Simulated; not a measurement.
# Ba2YCu4O8: optical response, part 2 of 3

The task, for Ba2YCu4O8: find the equilibrium cell, relax to small forces and stress, estimate band transport and get the dielectric function.

DFT PBE, scalar-relativistic, plane waves, PAW. Earlier steps stand in the parts before.

**4. Relaxing to 0.001 eV/Å, with the smearing for a metal**

The response runs start from a cell at rest, found with their own mesh and filling of the bands.

Input file input.yaml:

```yaml
crystal:
  lattice:
    - [1.9487846183, -13.7178846672, 0.0]
    - [1.9487846183, 13.7178846672, 0.0]
    - [0.0, 0.0, 3.8755282171]
  atoms:
    - { symbol: Ba, position: [0.3640327244, 0.6359672756, 0.5] }
    - { symbol: Ba, position: [0.6359672756, 0.3640327244, 0.5] }
    - { symbol: "Y", position: [0.5, 0.5, 0.5] }
    - { symbol: Cu, position: [0.7869121254, 0.2130878746, 0.0] }
    - { symbol: Cu, position: [0.2130878746, 0.7869121254, 0.0] }
    - { symbol: Cu, position: [0.9386448047, 0.0613551953, 0.0] }
    - { symbol: Cu, position: [0.0613551953, 0.9386448047, 0.0] }
    - { symbol: O, position: [0.8541857182, 0.1458142818, 0.0] }
    - { symbol: O, position: [0.1458142818, 0.8541857182, 0.0] }
    - { symbol: O, position: [0.9478450883, 0.0521549117, 0.5] }
    - { symbol: O, position: [0.0521549117, 0.9478450883, 0.5] }
    - { symbol: O, position: [0.4478390216, 0.5521609784, 0.0] }
    - { symbol: O, position: [0.5521609784, 0.4478390216, 0.0] }
    - { symbol: O, position: [0.282046194, 0.717953806, 0.0] }
    - { symbol: O, position: [0.717953806, 0.282046194, 0.0] }
basis:
  ecutwfc: 420
kpoints:
  mp_grid: { grid: [10, 10, 10] }
hamiltonian:
  xc: pbe
scf:
  occupations: { method: fermi_dirac, width: 0.15 }
output:
  forces: true
  stress: true
  eigenvalues: true
relax:
  adjacent_minimum: "off"
  f_tol: 0.001
  max_steps: 60
  cell: { stress_tol: 0.01 }
```

The run is started by

```bash
$ dft run input.yaml --threads 8 --pin off --max-ram 22528MiB --backend cpu --events-out ev --progress --plain --runs-dir out
```

The log of the run:

```text
Warning: RAYON_NUM_THREADS=8 ignored (pool sized by the plan → 8); use --threads N
basis.fft_grid_basis auto: the FFT boxes are laid along the combinations [[1, 1, 0], [0, 1, 0], [0, 0, 1]] of the cell's own vectors, 3.898, 13.856 and 3.876 Å long. The dense box has 27×96×27 points. Along the cell's own vectors, as sized, it would have 96×96×27, 3.56 times as many. Of the 8 symmetry operations that the crystal satisfies within crystal.symmetry.tolerance (time reversal apart; of a slab, those that keep its plane) the dense box along the cell's own vectors carries 8, and the one as laid loses 4 of those. basis.fft_grid_basis: typed keeps the cell's own vectors: state it where this run's energies or levels are differenced outside the engine with another run's, or held beside a run that keeps those vectors.
band count auto-derived: 95 (N_el = 155.0; filled up to band 78; 93 by the electrons, moments and atoms)
Engine: dft, x86_64-unknown-linux-gnu
Pseudopotentials: kind: paw
Pseudopotential: Ba, paw, valence charge 10, recommended cutoff 420 eV (normal), Ba.paw
Pseudopotential: Y, paw, valence charge 11, recommended cutoff 420 eV (normal), Y.paw
Pseudopotential: Cu, paw, valence charge 19, recommended cutoff 420 eV (normal), Cu.paw
Pseudopotential: O, paw, valence charge 6, recommended cutoff 420 eV (normal), O.paw
Functional definition: PBE
  parameter kappa = 0.804
  parameter beta = 0.06672455060314922
  exchange = pbe_x(kappa = kappa, mu = beta*pi^2/3)
  correlation = pbe_c(beta = beta)
Crystal: 15 atoms, lattice volume = 207.211 Å³
Basis set: ecut = 420 eV, 4083 PW (Γ), FFT grids on a1+a2, a2, a3, exchange–correlation on 54×192×54 points (8 copies of the dense FFT grid, shifted against one another)
Bands: 95, of which v1, the nominal top of the filled ones, is band 78 counted from 1 (77 counted from 0)
Symmetry: 8 space group operations
Space group: Cmmm (ITA 65), of the structure as read, at distance tolerance 5.9e-5 Å
k-points: 186 of 1000
Non-local potential: Ba, projectors of the file, l = 0: 3, l = 1: 2, l = 2: 2, l = 3: 2
Non-local potential: Y, projectors of the file, l = 0: 3, l = 1: 2, l = 2: 2, l = 3: 1
Non-local potential: Cu, projectors of the file, l = 0: 3, l = 1: 2, l = 2: 3, l = 3: 1
Non-local potential: O, projectors of the file, l = 0: 2, l = 1: 2, l = 2: 1
PAW form: soft (Blöchl's): semilocal exchange-correlation on the pseudo side does not see the compensation charge
PAW one-centre angular grid: Ba, 194 points (default); XC on 64 Gauss nodes
PAW one-centre angular grid: Y, 590 points (default); XC on 64 Gauss nodes
PAW one-centre angular grid: Cu, 590 points (default); XC on 64 Gauss nodes
PAW one-centre angular grid: O, 110 points (default); XC on 64 Gauss nodes
Initial density: superposition of atomic densities (neutral atoms: chi_scale 0, normalization atom), corrected by the library's trained network
Initial wavefunctions: pseudopotential atomic-orbital guess
Functional: x = pbe(κ = 0.804, μ = 0.2195149727645171), c = pbe(β = 0.06672455060314922)
SCF iter   1: F=—  HF=-46793.349401 eV  |F-HF|=—  |Δ(HF+E_count)|=         —  Δρ=2.29e-3  dr2=1.31e-2  ethr=1.77e-3  ⟨swp⟩=5.2  Hψ=72045  notcnv=0  defer=911
preconditioner: auto → LDOS  [metal: Δε(μ)=0.024 eV  Ē_g=12.444 eV  σ=0.150 eV  W_gap=0.04  n_scr=68 (ndim 8)  ℏωp=28.4 eV  f_vac=0.058  D(μ)=3.73/eV (n_scr^D=20)  β→1.0]
SCF iter   2: F=—  HF=-46793.352006 eV  |F-HF|=—  |Δ(HF+E_count)|=   2.61e-3  Δρ=1.40e-3  dr2=3.45e-3  ethr=8.42e-6  ⟨swp⟩=2.5  Hψ=35200  notcnv=0  defer=909
SCF iter   3: F=—  HF=-46793.351461 eV  |F-HF|=—  |Δ(HF+E_count)|=   5.45e-4  Δρ=9.56e-4  dr2=1.29e-3  ethr=2.22e-6  ⟨swp⟩=2.0  Hψ=30903  notcnv=0  defer=909
SCF iter   4: F=—  HF=-46793.351159 eV  |F-HF|=—  |Δ(HF+E_count)|=   3.02e-4  Δρ=2.21e-4  dr2=1.06e-4  ethr=8.33e-7  ⟨swp⟩=2.0  Hψ=30831  notcnv=0  defer=909
SCF iter   5: F=—  HF=-46793.351166 eV  |F-HF|=—  |Δ(HF+E_count)|=   6.89e-6  Δρ=1.23e-4  dr2=3.30e-5  ethr=6.86e-8  ⟨swp⟩=2.9  Hψ=32801  notcnv=0  defer=909
SCF iter   6: F=—  HF=-46793.350998 eV  |F-HF|=—  |Δ(HF+E_count)|=   1.68e-4  Δρ=4.02e-5  dr2=2.28e-6  ethr=2.13e-8  ⟨swp⟩=2.0  Hψ=26143  notcnv=0  defer=909
SCF iter   7: F=—  HF=-46793.350998 eV  |F-HF|=—  |Δ(HF+E_count)|=   8.45e-8  Δρ=1.90e-5  dr2=6.68e-7  ethr=1.47e-9  ⟨swp⟩=2.2  Hψ=30533  notcnv=0  defer=909
SCF iter   8: F=-46793.350998 eV  HF=-46793.350998 eV  |F-HF|=3.42e-10  |Δ(HF+E_count)|=   1.09e-7  Δρ=4.91e-6  dr2=2.29e-8  ethr=6.45e-11  ⟨swp⟩=11.6  Hψ=99508  notcnv=0
SCF 1 converged in 8 iterations: F = -46793.350998 eV  dr2 = 2.29e-8
relax step   1: F+E_penalty+E_count = -46793.35099828 eV  Δ(F+E_penalty+E_count) = +0.000e0 eV  max|allowed force component| = 6.978e-2 eV/Å  Δτ_max = 0.0000 Å  P = +0.166 GPa  Ω = 207.211 Å³  (8 SCF iters, dr2 threshold 1.00e-7 eV, accepted)
[... from here on, the SCF cycles and remarks between the steps are left out ...]
relax step   2: F+E_penalty+E_count = -46793.35138407 eV  Δ(F+E_penalty+E_count) = -3.858e-4 eV  max|allowed force component| = 4.279e-2 eV/Å  Δτ_max = 0.0131 Å  P = +0.066 GPa  Ω = 207.439 Å³  energy of the carried Pulay correction = -7.244e-4 eV  (7 SCF iters, dr2 threshold 3.04e-7 eV, accepted)
relax step   3: F+E_penalty+E_count = -46793.35163163 eV  Δ(F+E_penalty+E_count) = -2.476e-4 eV  max|allowed force component| = 1.502e-2 eV/Å  Δτ_max = 0.0064 Å  P = -0.062 GPa  Ω = 207.678 Å³  energy of the carried Pulay correction = -1.478e-3 eV  (8 SCF iters, dr2 threshold 1.14e-7 eV, accepted)
relax step   4: F+E_penalty+E_count = -46793.35201129 eV  Δ(F+E_penalty+E_count) = -3.797e-4 eV  max|allowed force component| = 1.302e-2 eV/Å  Δτ_max = 0.0013 Å  P = -0.013 GPa  Ω = 207.583 Å³  energy of the carried Pulay correction = -1.179e-3 eV  (7 SCF iters, dr2 threshold 1.87e-8 eV, accepted)
relax step   5: F+E_penalty+E_count = -46793.35241958 eV  Δ(F+E_penalty+E_count) = -4.083e-4 eV  max|allowed force component| = 4.858e-3 eV/Å  Δτ_max = 0.0029 Å  P = +0.028 GPa  Ω = 207.479 Å³  energy of the carried Pulay correction = -8.486e-4 eV  (7 SCF iters, dr2 threshold 1.06e-8 eV, accepted)
relax step   6: F+E_penalty+E_count = -46793.35229597 eV  Δ(F+E_penalty+E_count) = +1.236e-4 eV  max|allowed force component| = 9.872e-3 eV/Å  Δτ_max = 0.0013 Å  P = -0.016 GPa  Ω = 207.517 Å³  energy of the carried Pulay correction = -9.690e-4 eV  (8 SCF iters, dr2 threshold 3.20e-9 eV, rejected (line search))
relax step   7: F+E_penalty+E_count = -46793.35234725 eV  Δ(F+E_penalty+E_count) = +7.233e-5 eV  max|allowed force component| = 2.585e-3 eV/Å  Δτ_max = 0.0006 Å  P = +0.005 GPa  Ω = 207.506 Å³  energy of the carried Pulay correction = -9.340e-4 eV  (10 SCF iters, accepted)
relax step   8: F+E_penalty+E_count = -46793.35239397 eV  Δ(F+E_penalty+E_count) = -4.672e-5 eV  max|allowed force component| = 1.342e-3 eV/Å  Δτ_max = 0.0008 Å  P = -0.001 GPa  Ω = 207.492 Å³  energy of the carried Pulay correction = -8.911e-4 eV  (8 SCF iters, dr2 threshold 4.18e-10 eV, accepted)
relax step   9: F+E_penalty+E_count = -46793.35238302 eV  Δ(F+E_penalty+E_count) = +1.095e-5 eV  max|allowed force component| = 3.659e-4 eV/Å  Δτ_max = 0.0002 Å  P = +0.000 GPa  Ω = 207.496 Å³  energy of the carried Pulay correction = -9.029e-4 eV  (7 SCF iters, dr2 threshold 1.13e-10 eV, accepted)
relax step  10: F+E_penalty+E_count = -46793.35325740 eV  Δ(F+E_penalty+E_count) = -8.744e-4 eV  max|allowed force component| = 3.314e-4 eV/Å  Δτ_max = 0.0000 Å  P = +0.008 GPa  Ω = 207.496 Å³  stress off target by 2.01e-2 GPa  SCF on the basis re-selected at this cell (its energy is not comparable with the rows above)  (9 SCF iters)
relax step  11: F+E_penalty+E_count = -46793.35320930 eV  Δ(F+E_penalty+E_count) = +4.810e-5 eV  max|allowed force component| = 8.483e-4 eV/Å  Δτ_max = 0.0002 Å  P = +0.000 GPa  Ω = 207.510 Å³  energy of the carried Pulay correction = -4.938e-5 eV  (6 SCF iters, dr2 threshold 1.01e-9 eV, accepted)
relax step  12: F+E_penalty+E_count = -46793.35325707 eV  Δ(F+E_penalty+E_count) = -4.777e-5 eV  max|allowed force component| = 8.495e-4 eV/Å  Δτ_max = 0.0000 Å  P = +0.000 GPa  Ω = 207.510 Å³  stress off target by 6.16e-3 GPa  SCF on the basis re-selected at this cell (its energy is not comparable with the rows above)  (10 SCF iters)
basis re-selected at this cell: Δ(F+E_penalty+E_count) = -4.777e-5 eV, ΔP = +0.000 GPa vs the last step (what re-selecting the basis moved, of the pressure what is left beyond the Pulay correction that the steps carried, after the strain that the cell walked since its last selection, with what the two solves' SCF thresholds leave and, on support functions, any second-order correction that the steps lacked; it is no measure of the basis error at this ecutwfc). This SCF's stress stands 6.16e-3 GPa from its target on what of the cell is left free (relax.cell.stress_tol is 1.00e-2 GPa) and its largest allowed force component is 8.50e-4 eV/Å (relax.f_tol is 1.00e-3 eV/Å): within both
SCF converged after 10 iterations
Free energy (F): -46793.353257 eV
Harris-Foulkes:  -46793.353257 eV  (|F-HF|=1.46e-11)
Internal energy: -46793.055422 eV  (E = F + TS)
E sigma→0 (E₀):  -46793.204339 eV
Entropy (-TS):   -0.297835 eV (-19.856 meV/atom)
Fermi energy:    9.968333 eV
--- Per-component energies (eV) ---
  E_band       = -1993.718978
  E_kinetic    = 3228.613485
  E_local      = -26918.580716  (includes V_loc(G=0)·N_el)
  E_nonlocal   = 2097.755631
  E_hartree    = 11734.314215
  E_xc         = -1459.266424
  E_vxc        = -1687.406271  (∫ρ·V_xc dr)
  E_paw        = -21174.222831  (= ΣΔE_a)
  E_vpaw       = -2182.750470  (= ΣTr[D̂ρ^β])
  E_aug_tail   = 0.020944  (compensation charges beyond the density's cutoff)
  E_ewald      = -14301.689725
  E_smearing   = -0.297835  (= −TS)
  E_closure    = 0.000000  (closes the sum)
  Σ components = -46793.353257   (vs F -46793.353257, Δ=0.00e0)
--- Forces (eV/Å), atoms counted from 1 ---
  atom   1  Ba    -0.00000000    -0.00079024    -0.00000000
  atom   2  Ba     0.00000000     0.00079024     0.00000000
  atom   3  Y      0.00000000    -0.00000000     0.00000000
  atom   4  Cu     0.00000000    -0.00020131    -0.00000000
  atom   5  Cu    -0.00000000     0.00020131     0.00000000
  atom   6  Cu     0.00000000     0.00010414     0.00000000
  atom   7  Cu    -0.00000000    -0.00010414    -0.00000000
  atom   8  O      0.00000000    -0.00034926     0.00000000
  atom   9  O     -0.00000000     0.00034926    -0.00000000
  atom  10  O      0.00000000     0.00084952     0.00000000
  atom  11  O     -0.00000000    -0.00084952    -0.00000000
  atom  12  O     -0.00000000     0.00084461     0.00000000
  atom  13  O      0.00000000    -0.00084461    -0.00000000
  atom  14  O      0.00000000    -0.00084412     0.00000000
  atom  15  O     -0.00000000     0.00084412     0.00000000
  max |Σ_I F_I| component: 1.08e-19 eV/Å
--- Stress (GPa, compression-positive) ---
       -0.004432      -0.000000      -0.000000
       -0.000000       0.006163       0.000000
       -0.000000       0.000000      -0.000927
  P = ⅓ Tr σ = 0.0003 GPa (0.003 kbar)
--- Band table (eV; the first three rows and the last of 186) ---
  k-point 0: bands = ["-102.7263", "-102.7253", "-102.4559", "-102.4559", "-60.3152", "-60.3066", "-60.2653", "-60.2578", "-59.9847", "-59.9847", "-59.9616", "-59.9616", "-59.6825", "-59.6812", "-59.5338", "-59.5331", "-31.1837", "-15.9851", "-15.9846", "-11.6480", "-11.1724", "-11.1649", "-8.4789", "-8.3055", "-7.5577", "-7.4171", "-7.1791", "-6.9189", "-6.7157", "-6.6805", "-1.2554", "-1.2196", "-0.9695", "-0.9678", "-0.9045", "-0.9029", "4.6479", "4.7553", "5.0815", "5.1318", "5.1325", "5.3292", "5.4316", "5.4420", "6.0065", "6.3118", "6.3750", "6.4830", "6.8021", "6.9024", "7.0955", "7.3285", "7.3326", "7.3666", "7.3687", "7.4238", "7.4904", "7.4927", "7.5286", "7.5653", "7.5731", "7.6216", "7.6910", "7.7069", "7.7087", "8.1305", "8.2554", "8.3394", "8.4463", "8.4777", "8.4955", "8.5393", "8.5878", "8.8840", "9.2066", "9.2578", "9.3023", "9.3275", "9.3581", "9.3732", "12.5006", "13.3055", "13.3112", "13.6707", "14.3757", "15.0718", "15.0870", "15.3613", "15.8416", "16.5416", "16.6522", "16.7174", "16.7673", "17.1632", "17.1883"]
[... 3 lines left out ...]
--- Relaxed structure (10 steps of the walk, 9 accepted, 2 SCFs on fresh bases) ---
  F+E_penalty+E_count = -46793.35325707 eV   max|allowed force component| = 8.495e-4 eV/Å   (the final SCF, on the basis selected at the relaxed cell)
  cell:  # Å, volume = 207.5103 Å³
    - [1.9485741477965726, -13.731580996736632, -4.8450668880234384e-20]
    - [1.9485741477965726, 13.731580996736632, -4.8450668880235106e-20]
    - [-9.635335409539477e-20, -1.0248432903578753e-34, 3.8776825253751896]
  atoms:
    - { symbol: Ba, position: [0.3642540566125154, 0.6357459433874846, 0.5] }
    - { symbol: Ba, position: [0.6357459433874846, 0.3642540566125154, 0.5] }
    - { symbol: Y, position: [0.5, 0.5, 0.5] }
    - { symbol: Cu, position: [0.7872683013148383, 0.21273169868516173, 0.0] }
    - { symbol: Cu, position: [0.21273169868516173, 0.7872683013148383, 4.513898307157584e-36] }
    - { symbol: Cu, position: [0.9384157507696547, 0.06158424923034528, -7.673627122167893e-35] }
    - { symbol: Cu, position: [0.06158424923034528, 0.9384157507696547, 8.275480229788904e-35] }
    - { symbol: O, position: [0.8545747538199757, 0.14542524618002428, -1.0833355937178202e-34] }
    - { symbol: O, position: [0.14542524618002428, 0.8545747538199757, 1.128474576789396e-34] }
    - { symbol: O, position: [0.9479264569011403, 0.05207354309885964, 0.5] }
    - { symbol: O, position: [0.05207354309885964, 0.9479264569011403, 0.5] }
    - { symbol: O, position: [0.44795219128183933, 0.5520478087181607, -6.168994353115365e-35] }
    - { symbol: O, position: [0.5520478087181607, 0.44795219128183933, 5.868067799304859e-35] }
    - { symbol: O, position: [0.2816604808649193, 0.7183395191350808, -2.858802261199803e-35] }
    - { symbol: O, position: [0.7183395191350808, 0.2816604808649193, 3.3101920919155616e-35] }
```

Run time: 12 min. Hardware: 8 threads of AMD EPYC 7R43 (Zen 3), shared host; peak memory 3 GiB.

Relaxation path:

```
step  energy from step 1 (eV/cell)  largest force component (eV/Å)  pressure (GPa)  volume (Å³)
   1                        0.0000                          0.0698            0.17       207.21
   2                       -0.0004                          0.0428            0.07       207.44
   3                       -0.0006                          0.0150           -0.06       207.68
   4                       -0.0010                          0.0130           -0.01       207.58
   5                       -0.0014                          0.0049            0.03       207.48
   6                       -0.0013                          0.0099           -0.02       207.52
   7                       -0.0013                          0.0026            0.01       207.51
   8                       -0.0014                          0.0013            0.00       207.49
   9                       -0.0014                          0.0004            0.00       207.50
  10                       -0.0023                          0.0003            0.01       207.50
  11                       -0.0022                          0.0008            0.00       207.51
  12                       -0.0023                          0.0008            0.00       207.51
```

Step 1 is the start. Steps 10, 12 each repeat the geometry before them on a plane-wave basis chosen anew, so the energy can jump there without any move. Step 6 was tried and not accepted.

Lengths and angles in the start's conventional setting:

|  | before | after | change |
| --- | --- | --- | --- |
| a (Å) | 3.898 | 3.897 | 0.0 % |
| b (Å) | 27.436 | 27.463 | +0.1 % |
| c (Å) | 3.876 | 3.878 | +0.1 % |
| volume (Å³/atom) | 13.81 | 13.83 | +0.1 % |
| shortest distance (Å) | 1.846 | 1.848 | +0.1 % |
| space group (0.01 Å) | Cmmm | Cmmm | same |

The run keeps the 8 symmetry operations of the start, so it could not have lowered the symmetry.

**5. States by energy, for transport**

Input file input.yaml:

```yaml
crystal:
  lattice:
    - [1.9485741478, -13.7315809967, 0.0]
    - [1.9485741478, 13.7315809967, 0.0]
    - [0.0, 0.0, 3.8776825254]
  atoms:
    - { symbol: Ba, position: [0.3642540566, 0.6357459434, 0.5] }
    - { symbol: Ba, position: [0.6357459434, 0.3642540566, 0.5] }
    - { symbol: "Y", position: [0.5, 0.5, 0.5] }
    - { symbol: Cu, position: [0.7872683013, 0.2127316987, 0.0] }
    - { symbol: Cu, position: [0.2127316987, 0.7872683013, 0.0] }
    - { symbol: Cu, position: [0.9384157508, 0.0615842492, 0.0] }
    - { symbol: Cu, position: [0.0615842492, 0.9384157508, 0.0] }
    - { symbol: O, position: [0.8545747538, 0.1454252462, 0.0] }
    - { symbol: O, position: [0.1454252462, 0.8545747538, 0.0] }
    - { symbol: O, position: [0.9479264569, 0.0520735431, 0.5] }
    - { symbol: O, position: [0.0520735431, 0.9479264569, 0.5] }
    - { symbol: O, position: [0.4479521913, 0.5520478087, 0.0] }
    - { symbol: O, position: [0.5520478087, 0.4479521913, 0.0] }
    - { symbol: O, position: [0.2816604809, 0.7183395191, 0.0] }
    - { symbol: O, position: [0.7183395191, 0.2816604809, 0.0] }
basis:
  ecutwfc: 420
kpoints:
  mp_grid: { grid: [10, 10, 10] }
hamiltonian:
  xc: pbe
scf:
  occupations: { method: fermi_dirac, width: 0.15 }
output:
  eigenvalues: true
  states_by_energy: {}
checkpoint:
  read: start.run
  write: ck
  compress: false
  write_wavefunctions: false
  write_every: 100000
```

The run is started by

```bash
$ dft run input.yaml --threads 8 --pin off --max-ram 22528MiB --backend cpu --events-out ev --progress --plain --runs-dir out
```

The log of the run, cut to the lines that bear on the results:

```text
Warning: checkpoint.read: basis.xc_grid differs: saved 2, current 1 (points along each axis for each point of the dense box; where the key is left out runs that use forces, runs that use the stress, dielectric runs by a finite field, finite-displacement phonons, runs of [...]
Warning: RAYON_NUM_THREADS=8 ignored (pool sized by the plan → 8); use --threads N
[...]
band count auto-derived: 95 (N_el = 155.0; filled up to band 78; 93 by the electrons, moments and atoms)
[...]
[... 2 set-up lines as earlier in the session ...]
[...]
[... 1 set-up line as earlier in the session ...]
k-points: 186 of 1000
[...]
SCF iter   1: F=—  HF=-46793.353187 eV  |F-HF|=—  |Δ(HF+E_count)|=         —  Δρ=8.17e-6  dr2=7.55e-8  ethr=1.87e-8  ⟨swp⟩=4.4  Hψ=138806  notcnv=0
[...]
SCF iter   2: F=-46793.353187 eV  HF=-46793.353187 eV  |F-HF|=8.23e-8  |Δ(HF+E_count)|=   5.74e-7  Δρ=4.35e-6  dr2=8.32e-8  ethr=4.87e-11  ⟨swp⟩=9.8  Hψ=74685  notcnv=0
[...]
NSCF: frozen V_eff on 8 k-points
SCF converged after 2 iterations
Free energy (F): -46793.353187 eV
[...]
E sigma→0 (E₀):  -46793.204275 eV
Entropy (-TS):   -0.297824 eV (-19.855 meV/atom)
Fermi energy:    9.968355 eV
[...]
--- Band table (eV; the first three rows and the last of 186) ---
[...]
```

Run time: 63 min. Hardware: 8 threads of AMD EPYC 7R43 (Zen 3), shared host; peak memory 7.2 GiB.

From states_by_energy.tsv, Boltzmann transport with a constant relaxation time and rigid bands; the chemical potential follows from the electron count.

| T (K) | S xx, yy, zz (μV/K) | σ/τ xx, yy, zz (10²⁰/(Ω·m·s)) | plasma energy (eV) |
| --- | --- | --- | --- |
| 300 | -4.8, 9.8, -0.5 | 4.9, 0.1, 2.1 | 4.89, 0.57, 3.19 |
| 600 | -8.7, 18.5, -2.1 | 4.9, 0.1, 2.1 | 4.87, 0.56, 3.18 |
| 900 | -12.1, 31.5, -4.8 | 4.8, 0.1, 2.0 | 4.85, 0.57, 3.15 |

(Continued in part 3 of 3.)
